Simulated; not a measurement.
# TlInTe2: one candidate structure

Aim: relax TlInTe2 from this start, structure reported for this formula (I4/mcm, No. 140), and see where it ends.

Program: an electronic-structure code. Level of theory: DFT PBE, scalar-relativistic, plane waves, PAW. These are calculated values, not measurements.

## Step 1: Starting point

Symmetry: I4/mcm, No. 140, tetragonal system. Conventional cell: a = 8.494 Å, b = 8.494 Å, c = 7.181 Å, α = 90.00°, β = 90.00°, γ = 90.00°. Tl (site symmetry 422) has 2 Tl at 3.59 Å and 8 Te at 3.59 Å in its first shell of neighbours. In (site symmetry -42m) has 4 Te at 2.82 Å in its first shell of neighbours. Te (site symmetry m2m) has 2 In at 2.82 Å and 4 Tl at 3.59 Å in its first shell of neighbours.

Coordinates:

```cif
data_structure
_symmetry_space_group_name_H-M 'P 1'
_symmetry_Int_Tables_number 1
_cell_length_a 6.9976
_cell_length_b 6.9976
_cell_length_c 6.9976
_cell_angle_alpha 105.265
_cell_angle_beta 105.265
_cell_angle_gamma 118.258
_cell_volume 259.05
loop_
_atom_site_label
_atom_site_type_symbol
_atom_site_fract_x
_atom_site_fract_y
_atom_site_fract_z
_atom_site_occupancy
Tl1 Tl 0.25000 0.25000 0.00000 1
Tl2 Tl 0.75000 0.75000 0.00000 1
In1 In 0.75000 0.25000 0.50000 1
In2 In 0.25000 0.75000 0.50000 1
Te1 Te 0.68130 0.18130 0.86260 1
Te2 Te 0.18130 0.31870 0.50000 1
Te3 Te 0.31870 0.81870 0.13740 1
Te4 Te 0.81870 0.68130 0.50000 1
```

## Step 2: Probe: one point at the start

The input, input.yaml:

```yaml
crystal:
  lattice:
    - [-4.247, 4.247, 3.5905]
    - [4.247, -4.247, 3.5905]
    - [4.247, 4.247, -3.5905]
  atoms:
    - { symbol: Tl, position: [0.25, 0.25, 0.0] }
    - { symbol: Tl, position: [0.75, 0.75, 0.0] }
    - { symbol: In, position: [0.75, 0.25, 0.5] }
    - { symbol: In, position: [0.25, 0.75, 0.5] }
    - { symbol: Te, position: [0.6813, 0.1813, 0.8626] }
    - { symbol: Te, position: [0.1813, 0.3187, 0.5] }
    - { symbol: Te, position: [0.3187, 0.8187, 0.1374] }
    - { symbol: Te, position: [0.8187, 0.6813, 0.5] }
basis:
  ecutwfc: 420
kpoints:
  mp_grid: { grid: [4, 4, 4] }
hamiltonian:
  xc: pbe
scf:
  occupations: { method: gaussian, width: 0.1 }
  lower_state_search: "off"
output:
  forces: true
  stress: true
  eigenvalues: true
```

Started as:

```console
$ dft run input.yaml --threads 1 --pin off --max-ram 2560MiB --backend cpu --events-out ev --progress --plain --runs-dir out
```

The program printed (excerpt; [...] marks lines left out):

```text
[...]
SCF converged after 6 iterations
Free energy (F): -62006.672126 eV
[...]
E sigma→0 (E₀):  -62006.672126 eV
Entropy (-TS):   -0.000000 eV (-0.000 meV/atom)
Fermi energy:    8.696359 eV
[...]
--- Forces (eV/Å), atoms counted from 1 ---
  atom   1  Tl    -0.00000000    -0.00000000     0.00000000
  atom   2  Tl    -0.00000000    -0.00000000     0.00000000
  atom   3  In     0.00000000    -0.00000000     0.00000000
  atom   4  In     0.00000000     0.00000000     0.00000000
  atom   5  Te     0.15174643     0.15174643     0.00000000
  atom   6  Te    -0.15174643     0.15174643     0.00000000
  atom   7  Te    -0.15174643    -0.15174643     0.00000000
  atom   8  Te     0.15174643    -0.15174643     0.00000000
[...]
--- Stress (GPa, compression-positive) ---
        2.024820       0.000000      -0.000000
        0.000000       2.024820       0.000000
        0.000000       0.000000       2.247743
  P = ⅓ Tr σ = 2.0991 GPa (20.991 kbar)
--- Band table (eV; the first three rows and the last of 13) ---
[...]
```

It took 14 s on 1 thread of Arm Neoverse V2, shared host; peak memory 0.59 GiB.

The probe gives pressure 2.1 GPa, largest force 0.21 eV/Å, gap on this mesh 0.60 eV. By this gap the next run takes a mesh of 6×6×6 and a smearing of 0.02 eV.

(Part 1 of 3 ends here.)
